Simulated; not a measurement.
TaRh3: phonons with PBEsol

The system is TaRh3.

```
Ta Rh
1.0
     3.86000    0.00000    0.00000
     0.00000    3.86000    0.00000
     0.00000    0.00000    3.86000
Ta Rh
1 3
Direct
  0.00000 0.00000 0.00000
  0.50000 0.50000 0.00000
  0.50000 0.00000 0.50000
  0.00000 0.50000 0.50000
```

| Property | Result |
| --- | --- |
| Program | unnamed code |
| Task | phonons |
| Functional | PBEsol |
| Potentials or basis | built-in PAW |
| Cutoff | 420 eV (not typed: the program's choice for these potentials) |
| k mesh | 6 × 6 × 6 |
| Occupations | fermi-dirac, width 0.05 eV |
| Spin | no spin polarisation |

```
Band gap on the k mesh        : none (metal or under the smearing width)
Highest phonon frequency at Γ : 223 cm⁻¹
```

Levels at points of the mesh, in eV from the Fermi level:
```
              k point  band 28  band 29  band 30  band 31  band 32  band 33  band 34  band 35  band 36  band 37
   (0.00, 0.00, 0.00)    -0.51     0.46     0.99     0.99     0.99     3.17     3.17     3.30     3.30     3.30
  (0.00, 0.00, -0.50)    -1.49    -1.42    -1.42    -1.29    -0.20     0.75     0.75     1.00     1.64     2.10
  (0.00, -0.50, 0.00)    -1.49    -1.42    -1.42    -1.29    -0.20     0.75     0.75     1.00     1.64     2.10
 (0.00, -0.50, -0.50)    -2.38    -1.93    -1.74    -1.74    -1.21    -0.98     1.41     1.41     1.71     3.00
  (-0.50, 0.00, 0.00)    -1.49    -1.42    -1.42    -1.29    -0.20     0.75     0.75     1.00     1.64     2.10
 (-0.50, 0.00, -0.50)    -2.38    -1.93    -1.74    -1.74    -1.21    -0.98     1.41     1.41     1.71     3.00
 (-0.50, -0.50, 0.00)    -2.38    -1.93    -1.74    -1.74    -1.21    -0.98     1.41     1.41     1.71     3.00
(-0.50, -0.50, -0.50)    -2.26     0.55     0.55     0.55     0.70     0.83     0.83     0.83     2.82     2.82
```

Phonon frequencies in cm⁻¹ (negative: imaginary):
```tsv
q point	frequencies
(0.000, 0.000, 0.000)	0 0 0 125 125 125 178 178 178 223 223 223
```

Wall time 24 s on 2 threads of AMD EPYC 7R43 64-Core Processor (Zen 3), on a shared host, peak memory 0.75 GiB.

 The run has no spin-orbit coupling, so splittings on Ta are missing.
